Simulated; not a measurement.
# YSi2: densities and their differences

Aim: see in YSi2 how the density differs from that of free atoms, which states sit where, how charge passes between sublattices, where a hole goes and how expansion changes the bonding charge. The geometry is as listed and is not relaxed.

Computed with an electronic-structure code (DFT r2SCAN, scalar-relativistic, plane waves, PAW, unless a step's input says otherwise).

## Step 1: Starting point

It takes space group C2/c (No. 15, monoclinic). Conventional cell: a = 5.614 Å, b = 5.611 Å, c = 7.798 Å, α = 90.00°, β = 110.28°, γ = 90.00°. Y (site symmetry 2) has 12 Si at 3.04 to 3.17 Å as nearest neighbours. Si (site symmetry 1) has 3 Si at 2.34 to 2.41 Å and 6 Y at 3.04 to 3.17 Å as nearest neighbours.

Cell or atoms stand a little off a more symmetric structure (I4_1/amd at a tolerance of 0.3 Å), so results at this geometry aren't those of that ideal crystal.

Coordinates:

```
Y Si
1.0
     2.80695   -2.80575    0.00000
     2.80695    2.80575    0.00000
    -2.70330    0.00000    7.31417
Y Si
2 4
Direct
  0.62554 0.37446 0.75000
  0.37446 0.62554 0.25000
  0.04300 0.79141 0.58513
  0.95700 0.20859 0.41487
  0.20859 0.95700 0.91487
  0.79141 0.04300 0.08513
```

The structure comes from the Materials Project (structure only).

## Step 2: Ground state at the listed geometry

The input, input.yaml:

```yaml
crystal:
  lattice:
    - [2.8069546507, -2.8057498162, 0.0]
    - [2.8069546507, 2.8057498162, 0.0]
    - [-2.7032998195, 0.0, 7.3141666149]
  atoms:
    - { symbol: "Y", position: [0.62554272, 0.37445728, 0.75] }
    - { symbol: "Y", position: [0.37445728, 0.62554272, 0.25] }
    - { symbol: Si, position: [0.0429954, 0.7914055, 0.58513217] }
    - { symbol: Si, position: [0.9570046, 0.2085945, 0.41486783] }
    - { symbol: Si, position: [0.2085945, 0.9570046, 0.91486783] }
    - { symbol: Si, position: [0.7914055, 0.0429954, 0.08513217] }
basis:
  ecutwfc: 500
  fft_grid_basis: typed
kpoints:
  mp_grid: { grid: [10, 10, 6] }
hamiltonian:
  xc: r2scan
  pseudopotentials: { kind: paw }
scf:
  occupations: { method: gaussian, width: 0.05 }
output:
  forces: true
  stress: true
  eigenvalues: true
  bader: true
  write_density: true
  volumetric_format: npy
  elf: true
```

Run with:

```console
$ dft run input.yaml --threads 2 --pin off --max-ram 4096MiB --backend cpu --events-out ev --progress --plain --runs-dir out
```

What it wrote (excerpt; [...] marks lines left out):

```text
Warning: RAYON_NUM_THREADS=2 ignored (pool sized by the plan → 2); use --threads N
[...]
Pseudopotentials: kind: paw
Pseudopotential: Y, paw, valence charge 11, recommended cutoff 500 eV (meta_gga), Y.paw
Pseudopotential: Si, paw, valence charge 4, recommended cutoff 500 eV (meta_gga), Si.paw
Functional definition: r2SCAN
[...]
Crystal: 6 atoms, lattice volume = 115.207 Å³
Basis set: ecut = 500 eV, 2933 PW (Γ), exchange–correlation on 120×120×240 points (64 copies of the dense FFT grid, shifted against one another)
Bands: 25, of which v1, the nominal top of the filled ones, is band 19 counted from 1 (18 counted from 0)
Symmetry: 4 space group operations
Space group: C2/c (ITA 15), of the structure as read, at distance tolerance 4.9e-5 Å
k-points: 172 of 600
[...]
SCF iter   1: F=—  HF=-10279.030822 eV  |F-HF|=—  |Δ(HF+E_count)|=         —  Δρ=4.91e-3  dr2=2.63e-2  dr2_τ=3.31e-2  ethr=1.77e-3  ⟨swp⟩=6.4  Hψ=22885  notcnv=0  defer=1
[...]
SCF iter   7: F=-10279.149618 eV  HF=-10279.149618 eV  |F-HF|=3.85e-9  |Δ(HF+E_count)|=   2.48e-7  Δρ=2.09e-6  dr2=5.50e-9  dr2_τ=6.45e-10  ethr=2.63e-10  ⟨swp⟩=10.6  Hψ=19363  notcnv=0
[...]
SCF converged after 7 iterations
Free energy (F): -10279.149618 eV
[...]
E sigma→0 (E₀):  -10279.147942 eV
Entropy (-TS):   -0.003352 eV (-0.559 meV/atom)
Fermi energy:    11.045036 eV
[...]
--- Forces (eV/Å), atoms counted from 1 ---
  atom   1  Y      0.00000000     0.02267866     0.00000000
  atom   2  Y      0.00000000    -0.02267866     0.00000000
  atom   3  Si    -0.00673598    -0.01380581     0.05804250
  atom   4  Si     0.00673598     0.01380581    -0.05804250
  atom   5  Si     0.00673598    -0.01380581    -0.05804250
  atom   6  Si    -0.00673598     0.01380581     0.05804250
[...]
--- Stress (GPa, compression-positive) ---
        0.071077       0.000000      -0.216625
        0.000000       0.008951       0.000000
       -0.216625       0.000000      -0.462703
  P = ⅓ Tr σ = -0.1276 GPa (-1.276 kbar)
--- Band table (eV; the first three rows and the last of 172) ---
  k-point 0: bands = ["-33.3605", "-33.3531", "-12.8654", "-12.7176", "-12.6823", "-12.6805", "-12.6795", "-12.6775", "-1.7589", "0.4555", "1.7809", "7.2141", "7.3236", "7.3297", "8.4880", "8.4900", "8.6681", "9.9439", "10.1195", "10.6770", "12.2918", "12.8633", "12.9128", "12.9304", "12.9451"]
[...]
--- Bader charges: 6 sites ---
  site symbol  charge [e]  shift [e]
     0      Y      1.6280     0.0000
     1      Y      1.6280     0.0000
     2     Si     -0.8140     0.0000
     3     Si     -0.8140     0.0000
     4     Si     -0.8140     0.0000
     5     Si     -0.8140     0.0000
  estimated error of the sums over rays = 7.6e-4 e
```

Wall time 2.2 min (2 threads of Arm Neoverse N1, shared host); peak memory 0.87 GiB.

## Step 3: Density, ELF and deformation density


Density in a lattice plane of the grid's cell (edges 5.61 and 7.80 Å, at 0.126 of the third edge), which holds Y and Si.

Ten even steps from ' ' (0.08 e/Å³) to '@' (3.57 e/Å³):
```
                                    
                                    
                                    
                                    
                                    
                                    
                                    
                                    
                                    
                                    
                                    
                                    
                ::====--..          
....          --##@@@@**::          
..          ..**@@%%@@**..          
..          ::**@@@@##--          ..
            ..--====::              
                                    
                                    
                                    
```
Columns run along the first of these edges and rows up along the second, over one cell in 18 and 20 even steps from the bottom left corner. Atoms in the plane (fractional): Y at (0.50, 0.25), Si at (0.08, 0.41), Si at (0.92, 0.09).

ELF in the same plane.

Ten even steps from '0' (0.06) to '9' (0.85):
```
776653334666777667
555553345665555555
333333334333333333
111122211111111111
000111110001111100
111111111111222111
333333333343333333
555555556654335555
776677766643335667
863478765421124578
522278742000003688
243488510132002687
434785126999511687
888751289899811578
887521697479612578
887511899898215788
478611599962158743
278620023101588434
588630000024787222
887542112456787436
```
Columns run along the first of these edges and rows up along the second, over one cell in 18 and 20 even steps from the bottom left corner. Atoms in the plane (fractional): Y at (0.50, 0.25), Si at (0.08, 0.41), Si at (0.92, 0.09).

Both are smooth fields of the valence electrons: close to the nuclei they are not physical.

Maxima of ELF outside the ion cores: 0.83 beside Si, off the lines to its neighbours, 1.1 Å from Si; 0.81 on the Si–Si line, 1.2 Å from Si.

The reference for the deformation density is the superposition of neutral spherical atoms (taken from a run stopped after its first cycle, not shown).

Deformation density: the crystal less neutral atoms. These are valence pseudo-densities (PAW): inside the atomic spheres they are not the true ones.

Deformation density in a lattice plane of the grid's cell (edges 3.97 and 7.80 Å, at 0.043 of the third edge), which holds Si.

Values in 10⁻³ e/Å³, 12 rows by 6 columns:
```
 16.48 -59.88 -40.95  44.65   6.36  27.39
  2.45  -5.64   5.67   5.46 -10.87   2.95
 32.58  41.28  18.74 -15.64 -25.39   1.10
 -0.21  -1.21   8.72 -19.42 -18.36  10.53
 35.76  32.36  10.03 -23.12  -8.96  27.75
 86.18  54.01   7.39 -16.33   7.96  54.74
-24.53  17.90   3.73  -8.52  16.60  -4.56
-17.64  20.49  -4.48  -5.61  18.25 -18.62
 45.91  11.81 -14.53  -5.19  29.60  56.93
-17.98   6.30  -3.34   8.69 -15.09 -37.19
  8.89  28.81   4.81  46.52 -52.74 -43.90
 95.48 -33.80 -35.65  91.44 -34.58 -32.66
```
Columns run along the first of these edges and rows up along the second, over one cell in 6 and 12 even steps from the bottom left corner. Atoms in the plane (fractional): Si at (0.79, 0.09).

- Si–Si (2.34 Å): Δρ is +0.1 e/Å³ at the midpoint, where it peaks: a build-up of bond charge, the mark of a shared pair.
- Si–Y (3.04 Å): Δρ is +0.007 e/Å³ at the midpoint, with little build-up between the atoms.
- Si–Si (2.41 Å): Δρ is +0.07 e/Å³ at the midpoint.
- Outside the cores the largest gain is 0.1 e/Å³, 1.2 Å from a Si nucleus, and the largest loss 0.06 e/Å³, at the edge of the Si core regions.
- In all about 0.18 e an atom is rearranged against the free atoms.
- Bader charges: Y +1.63 and Si −0.81 e.

## Step 4: Densities by energy window

The windows are set from the levels of the base run, in eV from its Fermi level.

input.yaml: that of step 2 with these lines changed.

```diff
@@ -22,9 +22,27 @@
   occupations: { method: gaussian, width: 0.05 }
+  n_extra_bands: 6
 output:
   forces: true
-  stress: true
+  stress: false
   eigenvalues: true
-  bader: true
-  write_density: true
+  bader: false
+  write_density: false
   volumetric_format: npy
-  elf: true
+  band_densities:
+    - { e_range: [-0.25, 0.25] }
+    - { e_range: [-1.2, 0.0] }
+    - { e_range: [0.0, 1.2] }
+    - { e_range: [-12.82, -8.54] }
+    - { e_range: [-8.54, -4.27] }
+    - { e_range: [-23.94, -23.67] }
+  dos:
+    e_range: [-30, 8]
+    de: 0.02
+    method: { smearing: { sigma: 0.03, scheme: gaussian } }
+    projected: { site_lists: { Si: [Si], "Y": ["Y"] } }
+checkpoint:
+  read: start.run
+  write: ck
+  compress: false
+  write_wavefunctions: false
+  write_every: 100000
```

Run with:

```console
$ dft run input.yaml --threads 2 --pin off --max-ram 4096MiB --backend cpu --events-out ev --progress --plain --runs-dir out
```

What it wrote (excerpt; [...] marks lines left out):

```text
Warning: RAYON_NUM_THREADS=2 ignored (pool sized by the plan → 2); use --threads N
scf.n_extra_bands = 6 over 19 filled bands (N_el = 38.0): the run solves 25 bands
[...]
[... 4 set-up lines as earlier in the session ...]
[...]
Crystal: 6 atoms, lattice volume = 115.207 Å³
Basis set: ecut = 500 eV, 2933 PW (Γ), exchange–correlation on 120×120×240 points (64 copies of the dense FFT grid, shifted against one another)
Bands: 25, of which v1, the nominal top of the filled ones, is band 19 counted from 1 (18 counted from 0)
[... 2 set-up lines as earlier in the session ...]
k-points: 172 of 600
[...]
  atom   1  Y      0.00000000     0.02267842     0.00000000
  atom   2  Y      0.00000000    -0.02267842     0.00000000
  atom   3  Si    -0.00673546    -0.01380595     0.05804176
  atom   4  Si     0.00673546     0.01380595    -0.05804176
  atom   5  Si     0.00673546    -0.01380595    -0.05804176
  atom   6  Si    -0.00673546     0.01380595     0.05804176
[...]
--- Band table (eV; the first three rows and the last of 172) ---
[... band rows left out ...]
[...]
--- Band densities, each state counted as filled ---
  window                                       electrons  max residual (eV)  cut levels
  e_range: [-0.25, 0.25]                        1.200000             4.5e-4           0
  e_range: [-1.2, 0]                            2.593333             4.4e-6           0
  e_range: [0, 1.2]                             3.596667             5.0e-4           0
  e_range: [-12.82, -8.54]                      5.216667             2.1e-6           0
  e_range: [-8.54, -4.27]                       6.573333             2.3e-6           0
  e_range: [-23.94, -23.67]                    12.000000             2.1e-6           0
```

Run time: 61 s. Hardware: 2 threads of Arm Neoverse N1, shared host; peak memory 0.86 GiB.

| window (eV from the Fermi level) | what it holds | electrons a cell | main Löwdin character |
| --- | --- | --- | --- |
| −23.94 to −23.67 eV | a separate group of bands (semicore or deep states) | 12.00 | Y 4p (over 95 %) |
| −12.8 to −8.5 eV | the lower third of the occupied valence band | 5.22 | Si 3s (60 %), Si 3p (25 %) and Y 4d (10 %) |
| −8.5 to −4.3 eV | the middle third of the occupied valence band | 6.57 | Si 3p (70 %), Si 3s (15 %) and Y 4d (10 %) |
| −1.2 to 0.0 eV | the filled states just under the Fermi level | 2.59 | Y 4d (40 %), Si 3p (40 %) and Si 3s (20 %) |
| −0.25 to +0.25 eV | the states at the Fermi level | 1.20 | Si 3p (40 %), Y 4d (40 %) and Si 3s (20 %) |
| 0.0 to +1.2 eV | the empty states just over the Fermi level | 3.60 | Y 4d (40 %), Si 3p (40 %) and Si 3s (15 %) |

Density of the states at the Fermi level, scaled to one electron a cell, in a lattice plane of the grid's cell (edges 3.97 and 7.80 Å, at 0.043 of the third edge), which holds Si.

Ten even steps from '0' (2.43 × 10⁻³ per Å³) to '9' (18.79 × 10⁻³ per Å³):
```
443345458974
774577556656
787886544456
455543333334
333322222222
455432222223
787532111235
776421001235
443210000123
332100000123
443200001345
775210013687
875210124788
543211123455
332222223333
543333345555
875555578546
876776686115
457996453124
247974347974
```
Columns run along the first of these edges and rows up along the second, over one cell in 12 and 20 even steps from the bottom left corner. Atoms in the plane (fractional): Si at (0.79, 0.09).

Löwdin projections on the PAW files' atomic orbitals give Si 3p (40 %), Y 4d (40 %) and Si 3s (20 %). In space (atomic cells sized by Bader volumes) the density divides as Si about 75 % and Y about 25 %. The states are spread widely through the cell.

## Step 5: The crystal without its Y atoms

The atoms left keep their places in the same cell.

The input, input.yaml:

```yaml
crystal:
  lattice:
    - [2.8069546507, -2.8057498162, 0.0]
    - [2.8069546507, 2.8057498162, 0.0]
    - [-2.7032998195, 0.0, 7.3141666149]
  atoms:
    - { symbol: Si, position: [0.0429954, 0.7914055, 0.58513217], spin: 1.0 }
    - { symbol: Si, position: [0.9570046, 0.2085945, 0.41486783], spin: 1.0 }
    - { symbol: Si, position: [0.2085945, 0.9570046, 0.91486783], spin: 1.0 }
    - { symbol: Si, position: [0.7914055, 0.0429954, 0.08513217], spin: 1.0 }
magnetization:
  spin_polarized: true
basis:
  ecutwfc: 500
  fft_grid_basis: typed
kpoints:
  mp_grid: { grid: [10, 10, 6] }
hamiltonian:
  xc: r2scan
  pseudopotentials: { kind: paw }
scf:
  occupations: { method: gaussian, width: 0.1 }
output:
  forces: true
  stress: true
  eigenvalues: true
  bader: true
  write_density: true
  volumetric_format: npy
  populations: true
```

Run with:

```console
$ dft run input.yaml --threads 2 --pin off --max-ram 4096MiB --backend cpu --events-out ev --progress --plain --runs-dir out
```

What it wrote (excerpt; [...] marks lines left out):

```text
Warning: RAYON_NUM_THREADS=2 ignored (pool sized by the plan → 2); use --threads N
[...]
[... 3 set-up lines as earlier in the session ...]
[...]
Crystal: 4 atoms, lattice volume = 115.207 Å³
Basis set: ecut = 500 eV, 2933 PW (Γ), exchange–correlation on 120×120×240 points (64 copies of the dense FFT grid, shifted against one another)
Bands: 14, of which v1, the nominal top of the filled ones, is band 8 counted from 1 (7 counted from 0)
[... 2 set-up lines as earlier in the session ...]
Magnetic group: BNS 15.85 (UNI 92), of the structure as read, at distance tolerance 4.9e-5 Å
k-points: 172 of 600
[...]
Starting moments: Σ|m| = 4 μB on 4 of 4 sites
[...]
SCF iter   1: F=—  HF=-2551.764382 eV  |F-HF|=—  |Δ(HF+E_count)|=         —  Δρ=2.63e-2 (↑2.05e-2 ↓2.63e-2)  dr2=1.10e0  dr2_τ=4.50e-3  dr2_m=3.02e-1  M=1.164 μB ∫|m|=1.164 μB  β_m=0.30  ethr=3.10e-3  ⟨swp⟩=6.4  Hψ=34627  notcnv=0
[...]
WARN: the starting moments were not kept: the SCF closed with an absolute magnetisation of 1.0e-5 μB, where they sum to 4 μB in size (4 sites). That is at most 0.1 of that sum. Measured as dr2_m measures the in/out step, that magnetisation stands 4.3e-12 eV from none, at or under the [...]
  atom   2  Si     0.00249821     0.00200893     0.32231418
  atom   3  Si     0.00249821    -0.00200893     0.32231418
  atom   4  Si    -0.00249821     0.00200893    -0.32231418
[...]
--- Stress (GPa, compression-positive) ---
       -5.460714       0.000000      -0.281151
        0.000000      -5.472891       0.000000
       -0.281151       0.000000     -12.985002
  P = ⅓ Tr σ = -7.9729 GPa (-79.729 kbar)
--- Band table (eV; the first three rows and the last of 344) ---
  k-point 0 ↑: bands = ["-8.2425", "-6.4306", "-4.5360", "0.8085", "0.8094", "1.0469", "2.6674", "2.6677", "3.0073", "4.6805", "5.0932", "7.3315", "7.3642", "7.3973"]
[...]
--- Löwdin populations: 4 sites ---
  site symbol       q [e]    m [muB]
     0     Si      3.9548    -0.0000
     1     Si      3.9548    -0.0000
     2     Si      3.9548    -0.0000
     3     Si      3.9548    -0.0000
  spilling = 0.011296 (of n_electrons = 16.000000)
--- Bader charges: 4 sites ---
  site symbol  charge [e]  shift [e]    m [muB]
     0     Si      0.0000     0.0000     0.0000
     1     Si      0.0000     0.0000     0.0000
     2     Si      0.0000     0.0000     0.0000
     3     Si      0.0000     0.0000     0.0000
  estimated error of the sums over rays = 2.2e-4 e
```

It took 3.5 min on 2 threads of Arm Neoverse N1, shared host; peak memory 0.95 GiB.

## Step 6: The Y sublattice alone

The atoms left keep their places in the same cell.

The input, input.yaml:

```yaml
crystal:
  lattice:
    - [2.8069546507, -2.8057498162, 0.0]
    - [2.8069546507, 2.8057498162, 0.0]
    - [-2.7032998195, 0.0, 7.3141666149]
  atoms:
    - { symbol: "Y", position: [0.62554272, 0.37445728, 0.75] }
    - { symbol: "Y", position: [0.37445728, 0.62554272, 0.25] }
basis:
  ecutwfc: 500
  fft_grid_basis: typed
kpoints:
  mp_grid: { grid: [10, 10, 6] }
hamiltonian:
  xc: r2scan
  pseudopotentials: { kind: paw }
scf:
  occupations: { method: gaussian, width: 0.1 }
output:
  forces: true
  stress: true
  eigenvalues: true
  bader: true
  write_density: true
  volumetric_format: npy
```

Run with:

```console
$ dft run input.yaml --threads 2 --pin off --max-ram 4096MiB --backend cpu --events-out ev --progress --plain --runs-dir out
```

What it wrote (excerpt; [...] marks lines left out):

```text
Warning: RAYON_NUM_THREADS=2 ignored (pool sized by the plan → 2); use --threads N
[...]
[... 3 set-up lines as earlier in the session ...]
[...]
Crystal: 2 atoms, lattice volume = 115.207 Å³
Basis set: ecut = 500 eV, 2933 PW (Γ), exchange–correlation on 120×120×240 points (64 copies of the dense FFT grid, shifted against one another)
Bands: 15, of which v1, the nominal top of the filled ones, is band 11 counted from 1 (10 counted from 0)
[... 2 set-up lines as earlier in the session ...]
k-points: 172 of 600
[...]
SCF iter   1: F=—  HF=-7716.924758 eV  |F-HF|=—  |Δ(HF+E_count)|=         —  Δρ=6.01e-3  dr2=9.03e-2  dr2_τ=6.23e-3  ethr=1.77e-3  ⟨swp⟩=3.2  Hψ=10673  notcnv=0
[...]
SCF converged after 7 iterations
Free energy (F): -7716.907492 eV
[...]
E sigma→0 (E₀):  -7716.890569 eV
Entropy (-TS):   -0.033846 eV (-16.923 meV/atom)
Fermi energy:    4.356693 eV
[...]
--- Forces (eV/Å), atoms counted from 1 ---
  atom   1  Y      0.00000000    -0.01858074     0.00000000
  atom   2  Y      0.00000000     0.01858074     0.00000000
[...]
--- Stress (GPa, compression-positive) ---
       -6.686141       0.000000      -0.038227
        0.000000      -6.690799       0.000000
       -0.038227       0.000000      -8.734151
  P = ⅓ Tr σ = -7.3704 GPa (-73.704 kbar)
--- Band table (eV; the first three rows and the last of 172) ---
  k-point 0: bands = ["-41.4648", "-41.4590", "-20.6995", "-20.6456", "-20.6454", "-20.6406", "-20.6405", "-20.6071", "0.4460", "2.7840", "3.9424", "4.5067", "4.5783", "5.1030", "6.5750"]
[...]
--- Bader charges: 2 sites ---
  site symbol  charge [e]  shift [e]
     0      Y      0.0000     0.0000
     1      Y      0.0000     0.0000
  estimated error of the sums over rays = 1.3e-4 e
```

It took 40 s on 2 threads of Arm Neoverse N1, shared host; peak memory 0.75 GiB.

(Continued in part 2 of 2.)
